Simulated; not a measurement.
# SrIn2O4: structure and electronic properties, part 2 of 2

This session takes SrIn2O4 and sets out to relax cell and atoms.

DFT PBEsol, scalar-relativistic, plane waves, PAW. Earlier steps stand in the parts before.

### 4 The relaxation

input.yaml reads:

```yaml
crystal:
  lattice:
    - [9.8001910831, 0.0, 0.0]
    - [0.0, 3.2761264072, 0.0]
    - [0.0, 0.0, 11.5038896747]
  atoms:
    - { symbol: Sr, position: [0.7563030934, 0.25, 0.3472925586] }
    - { symbol: Sr, position: [0.2436969066, 0.75, 0.6527074414] }
    - { symbol: Sr, position: [0.2563030934, 0.25, 0.1527074414] }
    - { symbol: Sr, position: [0.7436969066, 0.75, 0.8472925586] }
    - { symbol: In, position: [0.4185114237, 0.25, 0.8936039736] }
    - { symbol: In, position: [0.5814885763, 0.75, 0.1063960264] }
    - { symbol: In, position: [0.9185114237, 0.25, 0.6063960264] }
    - { symbol: In, position: [0.0814885763, 0.75, 0.3936039736] }
    - { symbol: In, position: [0.4299694971, 0.25, 0.3889951511] }
    - { symbol: In, position: [0.5700305029, 0.75, 0.6110048489] }
    - { symbol: In, position: [0.9299694971, 0.25, 0.1110048489] }
    - { symbol: In, position: [0.0700305029, 0.75, 0.8889951511] }
    - { symbol: O, position: [0.2065715602, 0.25, 0.8315989336] }
    - { symbol: O, position: [0.7934284398, 0.75, 0.1684010664] }
    - { symbol: O, position: [0.7065715602, 0.25, 0.6684010664] }
    - { symbol: O, position: [0.2934284398, 0.75, 0.3315989336] }
    - { symbol: O, position: [0.1218514938, 0.25, 0.5215093552] }
    - { symbol: O, position: [0.8781485062, 0.75, 0.4784906448] }
    - { symbol: O, position: [0.6218514938, 0.25, 0.9784906448] }
    - { symbol: O, position: [0.3781485062, 0.75, 0.0215093552] }
    - { symbol: O, position: [0.5217337998, 0.25, 0.21711425] }
    - { symbol: O, position: [0.4782662002, 0.75, 0.78288575] }
    - { symbol: O, position: [0.0217337998, 0.25, 0.28288575] }
    - { symbol: O, position: [0.9782662002, 0.75, 0.71711425] }
    - { symbol: O, position: [0.418414104, 0.25, 0.5748827224] }
    - { symbol: O, position: [0.581585896, 0.75, 0.4251172776] }
    - { symbol: O, position: [0.918414104, 0.25, 0.9251172776] }
    - { symbol: O, position: [0.081585896, 0.75, 0.0748827224] }
basis:
  ecutwfc: 420
kpoints:
  mp_grid: { grid: [4, 8, 4] }
hamiltonian:
  xc: pbesol
scf:
  occupations: { method: gaussian, width: 0.02 }
output:
  forces: true
  stress: true
  eigenvalues: true
  write_density: true
  write_potential: true
  elf: true
  volumetric_format: npy
relax:
  adjacent_minimum: "off"
  f_tol: 0.005
  max_steps: 80
  cell: { stress_tol: 0.05 }
```

Launch:

```sh
dft run input.yaml --threads 8 --pin off --max-ram 22528MiB --backend cpu --events-out ev --progress --plain --runs-dir out
```

Log:

```text
Warning: RAYON_NUM_THREADS=8 ignored (pool sized by the plan → 8); use --threads N
Engine: dft, x86_64-unknown-linux-gnu
Pseudopotentials: kind: paw
Pseudopotential: Sr, paw, valence charge 10, recommended cutoff 420 eV (normal), Sr.paw
Pseudopotential: In, paw, valence charge 13, recommended cutoff 420 eV (normal), In.paw
Pseudopotential: O, paw, valence charge 6, recommended cutoff 420 eV (normal), O.paw
Functional definition: PBEsol
  exchange = pbesol_x
  correlation = pbesol_c
Crystal: 28 atoms, lattice volume = 369.352 Å³
Basis set: ecut = 420 eV, 7261 PW (Γ), exchange–correlation on 144×48×160 points (8 copies of the dense FFT grid, shifted against one another)
Bands: 148, of which v1, the nominal top of the filled ones, is band 120 counted from 1 (119 counted from 0)
Symmetry: 8 space group operations
Space group: Pnma (ITA 62), of the structure as read, at distance tolerance 7.2e-5 Å
k-points: 45 of 128
Non-local potential: Sr, projectors of the file, l = 0: 3, l = 1: 2, l = 2: 2
Non-local potential: In, projectors of the file, l = 0: 2, l = 1: 2, l = 2: 2, l = 3: 2
Non-local potential: O, projectors of the file, l = 0: 2, l = 1: 2, l = 2: 1
PAW form: soft (Blöchl's): semilocal exchange-correlation on the pseudo side does not see the compensation charge
PAW frozen core: Sr, regenerated for the run's functional, and the local potential with it (the file was generated under x = pbe(κ = 0.804, μ = 0.2195149727645171), c = pbe(β = 0.06672455060314922))
PAW frozen core: In, regenerated for the run's functional, and the local potential with it (the file was generated under x = pbe(κ = 0.804, μ = 0.2195149727645171), c = pbe(β = 0.06672455060314922))
PAW frozen core: O, regenerated for the run's functional, and the local potential with it (the file was generated under x = pbe(κ = 0.804, μ = 0.2195149727645171), c = pbe(β = 0.06672455060314922))
PAW one-centre angular grid: Sr, 110 points (default); XC on 64 Gauss nodes
PAW one-centre angular grid: In, 590 points (default); XC on 64 Gauss nodes
PAW one-centre angular grid: O, 110 points (default); XC on 64 Gauss nodes
Initial density: superposition of atomic densities (neutral atoms: chi_scale 0, normalization atom), corrected by the library's trained network
Initial wavefunctions: pseudopotential atomic-orbital guess
Functional: x = pbesol(κ = 0.804, μ = 0.12345679012345678), c = pbesol(β = 0.046)
SCF iter   1: F=—  HF=-67162.191911 eV  |F-HF|=—  |Δ(HF+E_count)|=         —  Δρ=1.60e-2  dr2=7.83e-1  ethr=1.77e-3  ⟨swp⟩=7.7  Hψ=33069  notcnv=0  defer=318
preconditioner: auto → Resta (q_TF=auto, 2.539 Å⁻¹)  ε∞=4.5  [insulator: Δε(μ)=1.819 eV  Ē_g=15.646 eV  σ=0.020 eV  W_gap=1.00  n_scr=104 (ndim 8)  ℏωp=29.4 eV  f_vac=0.003  D(μ)=0.00/eV (n_scr^D=0)  ε∞_Penn≈4.5]
SCF iter   2: F=—  HF=-67162.007269 eV  |F-HF|=—  |Δ(HF+E_count)|=   1.85e-1  Δρ=4.57e-3  dr2=7.94e-2  ethr=3.26e-4  ⟨swp⟩=2.0  Hψ=9590  notcnv=0  defer=995
SCF iter   3: F=—  HF=-67161.988608 eV  |F-HF|=—  |Δ(HF+E_count)|=   1.87e-2  Δρ=1.07e-3  dr2=2.87e-3  ethr=3.31e-5  ⟨swp⟩=2.0  Hψ=8548  notcnv=0  defer=995
SCF iter   4: F=—  HF=-67161.988291 eV  |F-HF|=—  |Δ(HF+E_count)|=   3.17e-4  Δρ=1.29e-4  dr2=6.19e-5  ethr=1.20e-6  ⟨swp⟩=2.5  Hψ=9416  notcnv=0  defer=995
SCF iter   5: F=—  HF=-67161.988597 eV  |F-HF|=—  |Δ(HF+E_count)|=   3.05e-4  Δρ=4.20e-5  dr2=7.00e-6  ethr=2.58e-8  ⟨swp⟩=2.0  Hψ=9540  notcnv=0  defer=995
SCF iter   6: F=—  HF=-67161.988600 eV  |F-HF|=—  |Δ(HF+E_count)|=   3.85e-6  Δρ=1.19e-5  dr2=4.56e-7  ethr=2.92e-9  ⟨swp⟩=2.0  Hψ=10835  notcnv=0  defer=995
SCF iter   7: F=-67161.988601 eV  HF=-67161.988601 eV  |F-HF|=4.98e-9  |Δ(HF+E_count)|=   1.09e-7  Δρ=2.64e-6  dr2=3.14e-8  ethr=4.17e-11  ⟨swp⟩=17.3  Hψ=57587  notcnv=0
SCF 1 converged in 7 iterations: F = -67161.988601 eV  dr2 = 3.14e-8
relax step   1: F+E_penalty+E_count = -67161.98860054 eV  Δ(F+E_penalty+E_count) = +0.000e0 eV  max|allowed force component| = 4.955e-2 eV/Å  Δτ_max = 0.0000 Å  P = +0.050 GPa  Ω = 369.352 Å³  (7 SCF iters, dr2 threshold 1.00e-7 eV, accepted)
[... 12 lines left out ...]
relax step   2: F+E_penalty+E_count = -67161.98911052 eV  Δ(F+E_penalty+E_count) = -5.100e-4 eV  max|allowed force component| = 4.763e-2 eV/Å  Δτ_max = 0.0069 Å  P = +0.005 GPa  Ω = 369.430 Å³  energy of the carried Pulay correction = -3.167e-4 eV  (6 SCF iters, dr2 threshold 1.53e-7 eV, accepted)
[... 12 lines left out ...]
relax step   3: F+E_penalty+E_count = -67161.98978303 eV  Δ(F+E_penalty+E_count) = -6.725e-4 eV  max|allowed force component| = 1.478e-2 eV/Å  Δτ_max = 0.0034 Å  P = -0.008 GPa  Ω = 369.474 Å³  energy of the carried Pulay correction = -4.952e-4 eV  (6 SCF iters, dr2 threshold 1.42e-7 eV, accepted)
[... 10 lines left out ...]
relax step   4: F+E_penalty+E_count = -67161.98982667 eV  Δ(F+E_penalty+E_count) = -4.364e-5 eV  max|allowed force component| = 1.603e-2 eV/Å  Δτ_max = 0.0096 Å  P = +0.016 GPa  Ω = 369.474 Å³  energy of the carried Pulay correction = -4.963e-4 eV  (6 SCF iters, dr2 threshold 1.36e-8 eV, accepted)
[... 11 lines left out ...]
relax step   5: F+E_penalty+E_count = -67161.98987554 eV  Δ(F+E_penalty+E_count) = -4.887e-5 eV  max|allowed force component| = 4.323e-3 eV/Å  Δτ_max = 0.0040 Å  P = -0.002 GPa  Ω = 369.498 Å³  energy of the carried Pulay correction = -5.918e-4 eV  (6 SCF iters, dr2 threshold 1.61e-8 eV, accepted)
[... 16 lines left out ...]
relax step   6: F+E_penalty+E_count = -67161.99068963 eV  Δ(F+E_penalty+E_count) = -8.141e-4 eV  max|allowed force component| = 4.301e-3 eV/Å  Δτ_max = 0.0000 Å  P = +0.001 GPa  Ω = 369.498 Å³  stress off target by 1.08e-2 GPa  SCF on the basis re-selected at this cell (its energy is not comparable with the rows above)  (8 SCF iters)
basis re-selected at this cell: Δ(F+E_penalty+E_count) = -8.141e-4 eV, ΔP = +0.003 GPa vs the last step (what re-selecting the basis moved, of the pressure what is left beyond the Pulay correction that the steps carried, after the strain that the cell walked since its last selection, with what the two solves' SCF thresholds leave and, on support functions, any second-order correction that the steps lacked; it is no measure of the basis error at this ecutwfc). This SCF's stress stands 1.08e-2 GPa from its target on what of the cell is left free (relax.cell.stress_tol is 5.00e-2 GPa) and its largest allowed force component is 4.30e-3 eV/Å (relax.f_tol is 5.00e-3 eV/Å): within both
SCF converged after 8 iterations
Free energy (F): -67161.990690 eV
Harris-Foulkes:  -67161.990690 eV  (|F-HF|=0.00e0)
Internal energy: -67161.990690 eV  (E = F + TS)
E sigma→0 (E₀):  -67161.990690 eV
Fermi energy:    10.188090 eV
--- Per-component energies (eV) ---
  E_band       = -40.552628
  E_kinetic    = 5749.597413
  E_local      = -14983.350033  (includes V_loc(G=0)·N_el)
  E_nonlocal   = 4566.490424
  E_hartree    = 5397.363518
  E_xc         = -3558.374080
  E_vxc        = -2942.325215  (∫ρ·V_xc dr)
  E_paw        = -45731.132556  (= ΣΔE_a)
  E_vpaw       = -3225.730914  (= ΣTr[D̂ρ^β])
  E_aug_tail   = 0.038662  (compensation charges beyond the density's cutoff)
  E_ewald      = -18605.613252
  E_core_change = 2.989216  (= ΣΔE_core)
  E_smearing   = -0.000000  (= −TS)
  E_closure    = 0.000000  (closes the sum)
  Σ components = -67161.990690   (vs F -67161.990690, Δ=0.00e0)
--- Forces (eV/Å), atoms counted from 1 ---
  atom   1  Sr    -0.00077894     0.00000000    -0.00070720
  atom   2  Sr     0.00077894     0.00000000     0.00070720
  atom   3  Sr    -0.00077894    -0.00000000     0.00070720
  atom   4  Sr     0.00077894    -0.00000000    -0.00070720
  atom   5  In     0.00430097     0.00000000    -0.00087427
  atom   6  In    -0.00430097     0.00000000     0.00087427
  atom   7  In     0.00430097     0.00000000     0.00087427
  atom   8  In    -0.00430097     0.00000000    -0.00087427
  atom   9  In    -0.00304049     0.00000000    -0.00066475
  atom  10  In     0.00304049     0.00000000     0.00066475
  atom  11  In    -0.00304049     0.00000000     0.00066475
  atom  12  In     0.00304049     0.00000000    -0.00066475
  atom  13  O     -0.00255457     0.00000000     0.00009278
  atom  14  O      0.00255457     0.00000000    -0.00009278
  atom  15  O     -0.00255457     0.00000000    -0.00009278
  atom  16  O      0.00255457     0.00000000     0.00009278
  atom  17  O      0.00157769     0.00000000     0.00078912
  atom  18  O     -0.00157769     0.00000000    -0.00078912
  atom  19  O      0.00157769    -0.00000000    -0.00078912
  atom  20  O     -0.00157769     0.00000000     0.00078912
  atom  21  O      0.00111814     0.00000000    -0.00391887
  atom  22  O     -0.00111814     0.00000000     0.00391887
  atom  23  O      0.00111814     0.00000000     0.00391887
  atom  24  O     -0.00111814     0.00000000    -0.00391887
  atom  25  O     -0.00078433     0.00000000    -0.00145902
  atom  26  O      0.00078433     0.00000000     0.00145902
  atom  27  O     -0.00078433    -0.00000000     0.00145902
  atom  28  O      0.00078433     0.00000000    -0.00145902
  max |Σ_I F_I| component: 2.28e-18 eV/Å
--- Stress (GPa, compression-positive) ---
        0.007644       0.000000       0.000000
        0.000000       0.004700       0.000000
        0.000000       0.000000      -0.010807
  P = ⅓ Tr σ = 0.0005 GPa (0.005 kbar)
--- Band table (eV; the first three rows and the last of 45) ---
  k-point 0: bands = ["-22.8672", "-22.8667", "-22.8659", "-22.8659", "-8.0532", "-7.9320", "-7.8803", "-7.7203", "-7.7179", "-7.6080", "-7.4028", "-7.3958", "-7.3363", "-7.2270", "-7.1941", "-7.0544", "-6.9905", "-6.9282", "-6.9191", "-6.7928", "-4.7887", "-4.7533", "-4.6770", "-4.6714", "-4.5226", "-4.5211", "-4.4705", "-4.4694", "-4.4677", "-4.4654", "-4.4630", "-4.3055", "-3.1372", "-3.0836", "-3.0553", "-3.0412", "-3.0357", "-3.0302", "-2.9667", "-2.9426", "-2.9372", "-2.9244", "-2.9116", "-2.8863", "-2.8652", "-2.8556", "-2.8466", "-2.8394", "-2.7906", "-2.7817", "-2.7770", "-2.7330", "-2.7330", "-2.7329", "-2.7127", "-2.7079", "-2.6805", "-2.6784", "-2.6553", "-2.6029", "-2.5934", "-2.5874", "-2.5700", "-2.5675", "-2.4804", "-2.4750", "-2.4732", "-2.2947", "-2.2457", "-2.0979", "-1.9652", "-1.7004", "3.8946", "4.4159", "4.4825", "5.0764", "5.1435", "5.3356", "5.4626", "5.5907", "5.9222", "6.0332", "6.9204", "6.9227", "7.0299", "7.0587", "7.2059", "7.2448", "7.2580", "7.3608", "7.3909", "7.5398", "7.5475", "7.6349", "7.7121", "7.8190", "7.8363", "7.8581", "8.1604", "8.2547", "8.3377", "8.3401", "8.4822", "8.4893", "8.5322", "8.5578", "8.6620", "8.7213", "8.7626", "8.7881", "8.8631", "8.9248", "8.9534", "8.9845", "9.0061", "9.0084", "9.0085", "9.1072", "9.1351", "9.1712", "11.1689", "13.0827", "13.3704", "13.6979", "14.0131", "14.2823", "14.5282", "14.6412", "14.8383", "14.8855", "14.9521", "14.9868", "15.5236", "15.8360", "15.8829", "15.9855", "16.2037", "16.2562", "16.5014", "16.5799", "17.3001", "17.8393", "17.9777", "18.1713", "18.1791", "19.0034", "19.0258", "19.1473"]
[... 3 lines left out ...]
--- Relaxed structure (5 steps of the walk, 5 accepted, 1 SCFs on fresh bases) ---
  F+E_penalty+E_count = -67161.99068963 eV   max|allowed force component| = 4.301e-3 eV/Å   (the final SCF, on the basis selected at the relaxed cell)
  cell:  # Å, volume = 369.4977 Å³
    - [9.808178185342697, 0.0, 0.0]
    - [0.0, 3.2754061963513266, 0.0]
    - [0.0, 0.0, 11.501597865494675]
  atoms:
    - { symbol: Sr, position: [0.7558639726290063, 0.24999999999999997, 0.34733194134890727] }
    - { symbol: Sr, position: [0.24413602737099366, 0.7500000000000001, 0.6526680586510929] }
    - { symbol: Sr, position: [0.25586397262900634, 0.24999999999999997, 0.15266805865109281] }
    - { symbol: Sr, position: [0.7441360273709936, 0.7500000000000001, 0.8473319413489074] }
    - { symbol: In, position: [0.4188033482528295, 0.24999999999999997, 0.8937949867397774] }
    - { symbol: In, position: [0.5811966517471703, 0.7500000000000001, 0.10620501326022252] }
    - { symbol: In, position: [0.9188033482528296, 0.24999999999999997, 0.6062050132602226] }
    - { symbol: In, position: [0.08119665174717046, 0.7500000000000001, 0.3937949867397774] }
    - { symbol: In, position: [0.4299364899697567, 0.24999999999999997, 0.38887510654715307] }
    - { symbol: In, position: [0.5700635100302432, 0.7500000000000001, 0.6111248934528468] }
    - { symbol: In, position: [0.9299364899697568, 0.24999999999999997, 0.11112489345284692] }
    - { symbol: In, position: [0.07006351003024318, 0.7500000000000001, 0.8888751065471531] }
    - { symbol: O, position: [0.20673183559615685, 0.24999999999999997, 0.8315255019869343] }
    - { symbol: O, position: [0.7932681644038431, 0.7500000000000001, 0.16847449801306566] }
    - { symbol: O, position: [0.7067318355961568, 0.24999999999999997, 0.6684744980130656] }
    - { symbol: O, position: [0.2932681644038431, 0.7500000000000001, 0.33152550198693426] }
    - { symbol: O, position: [0.1219928436284097, 0.24999999999999997, 0.5215958673120238] }
    - { symbol: O, position: [0.8780071563715902, 0.7500000000000001, 0.47840413268797616] }
    - { symbol: O, position: [0.6219928436284098, 0.24999999999999997, 0.9784041326879761] }
    - { symbol: O, position: [0.37800715637159027, 0.7500000000000001, 0.02159586731202381] }
    - { symbol: O, position: [0.522889640446798, 0.24999999999999997, 0.21741183152518004] }
    - { symbol: O, position: [0.47711035955320197, 0.7500000000000001, 0.7825881684748198] }
    - { symbol: O, position: [0.022889640446797928, 0.24999999999999997, 0.28258816847482] }
    - { symbol: O, position: [0.9771103595532022, 0.7500000000000001, 0.7174118315251802] }
    - { symbol: O, position: [0.4185630272113104, 0.24999999999999997, 0.5749409053722498] }
    - { symbol: O, position: [0.5814369727886896, 0.7500000000000001, 0.42505909462775016] }
    - { symbol: O, position: [0.9185630272113102, 0.24999999999999997, 0.9250590946277504] }
    - { symbol: O, position: [0.08143697278868967, 0.7500000000000001, 0.07494090537224986] }
```

Wall time 1.7 min (8 threads of Oxide Virtual Turin-like (Zen 5), shared host); peak memory 3.5 GiB.

Step by step:

| step | energy from step 1 (eV/cell) | largest force component (eV/Å) | pressure (GPa) | volume (Å³) |
| --- | --- | --- | --- | --- |
| 1 | 0.0000 | 0.0496 | 0.05 | 369.35 |
| 2 | -0.0005 | 0.0476 | 0.01 | 369.43 |
| 3 | -0.0012 | 0.0148 | -0.01 | 369.47 |
| 4 | -0.0012 | 0.0160 | 0.02 | 369.47 |
| 5 | -0.0013 | 0.0043 | 0.00 | 369.50 |
| 6 | -0.0021 | 0.0043 | 0.00 | 369.50 |

Step 1 is the start. Step 6 repeats the geometry before it on a plane-wave basis chosen anew for that cell, so its energy need not be comparable with the rows above.

|  | before | after | change |
| --- | --- | --- | --- |
| a (Å) | 9.800 | 9.808 | +0.1 % |
| b (Å) | 3.276 | 3.275 | 0.0 % |
| c (Å) | 11.504 | 11.502 | 0.0 % |
| volume (Å³/atom) | 13.19 | 13.20 | 0.0 % |
| shortest distance (Å) | 2.141 | 2.143 | +0.1 % |
| space group (0.01 Å) | Pnma | Pnma | same |

Forces and stress were held to the start's 8 operations: a distortion of lower symmetry was not tested.

Density in a lattice plane of the grid's cell (edges 9.81 and 11.50 Å, at 0.250 of the third edge), which holds Sr and In and O.

Values in e/Å³, 12 rows by 10 columns:
```
0.75 0.12 0.35 0.25 8.44 1.01 1.03 0.29 0.17 6.65
0.11 0.27 7.18 0.55 1.96 0.34 0.05 0.06 0.07 0.23
0.05 0.07 0.46 0.11 0.06 0.05 0.07 0.46 0.11 0.06
0.34 0.05 0.06 0.07 0.23 0.11 0.27 7.18 0.55 1.96
1.01 1.03 0.29 0.17 6.65 0.75 0.12 0.35 0.25 8.44
0.20 5.24 0.68 0.08 0.66 0.22 0.05 0.03 0.06 0.19
0.08 0.20 0.07 0.12 6.11 1.49 0.09 0.67 0.88 0.06
1.78 0.40 0.04 0.12 2.11 0.65 0.10 2.45 2.73 0.15
3.73 0.62 0.19 0.24 0.16 3.73 0.62 0.19 0.24 0.16
0.65 0.10 2.45 2.73 0.15 1.78 0.40 0.04 0.12 2.11
1.49 0.09 0.67 0.88 0.06 0.08 0.20 0.07 0.12 6.11
0.22 0.05 0.03 0.06 0.19 0.20 5.24 0.68 0.08 0.66
```
Columns run along the first of these edges and rows up along the second, over one cell in 10 and 12 even steps from the bottom left corner. Atoms in the plane (fractional): Sr at (0.76, 0.35), Sr at (0.26, 0.15), In at (0.42, 0.89), In at (0.92, 0.61), In at (0.43, 0.39), In at (0.93, 0.11), O at (0.21, 0.83), O at (0.71, 0.67), O at (0.12, 0.52), O at (0.62, 0.98), O at (0.52, 0.22), O at (0.02, 0.28), O at (0.42, 0.57), O at (0.92, 0.93).

ELF in the same plane.

Values, 12 rows by 10 columns:
```
0.74 0.10 0.62 0.13 0.01 0.21 0.78 0.54 0.28 0.53
0.13 0.39 0.34 0.50 0.20 0.17 0.05 0.02 0.04 0.49
0.04 0.09 0.72 0.22 0.05 0.04 0.09 0.72 0.22 0.05
0.17 0.05 0.02 0.04 0.49 0.13 0.39 0.34 0.50 0.20
0.21 0.78 0.54 0.28 0.53 0.74 0.10 0.62 0.13 0.01
0.19 0.65 0.77 0.07 0.55 0.22 0.03 0.01 0.05 0.12
0.06 0.18 0.09 0.10 0.03 0.23 0.05 0.77 0.78 0.02
0.80 0.54 0.02 0.10 0.19 0.18 0.05 0.83 0.73 0.07
0.75 0.77 0.21 0.25 0.19 0.75 0.77 0.21 0.25 0.19
0.18 0.05 0.83 0.73 0.07 0.80 0.54 0.02 0.10 0.19
0.23 0.05 0.77 0.78 0.02 0.06 0.18 0.09 0.10 0.03
0.22 0.03 0.01 0.05 0.12 0.19 0.65 0.77 0.07 0.55
```
Columns run along the first of these edges and rows up along the second, over one cell in 10 and 12 even steps from the bottom left corner. Atoms in the plane (fractional): Sr at (0.76, 0.35), Sr at (0.26, 0.15), In at (0.42, 0.89), In at (0.92, 0.61), In at (0.43, 0.39), In at (0.93, 0.11), O at (0.21, 0.83), O at (0.71, 0.67), O at (0.12, 0.52), O at (0.62, 0.98), O at (0.52, 0.22), O at (0.02, 0.28), O at (0.42, 0.57), O at (0.92, 0.93).

Both are smooth fields of the valence electrons: close to the nuclei they are not physical.

Outside the cores ELF peaks at 0.86 in the shell around O, 0.6 Å from O.

### 5 Outcome

What follows sums up all 2 parts. Changes of volume or cell count from the first structure of part 1.

| quantity | value |
| --- | --- |
| relaxed cell | a = 9.808 Å, b = 3.275 Å, c = 11.502 Å, α = 90.00°, β = 90.00°, γ = 90.00° |
| space group (0.01 Å) | Pnma (No. 62) |
| volume | 13.20 Å³/atom |
| formation energy (elements from runs with the same settings, not shown) | -2.05 eV/atom |

In words: Relaxation raised the volume by 0.8 %.
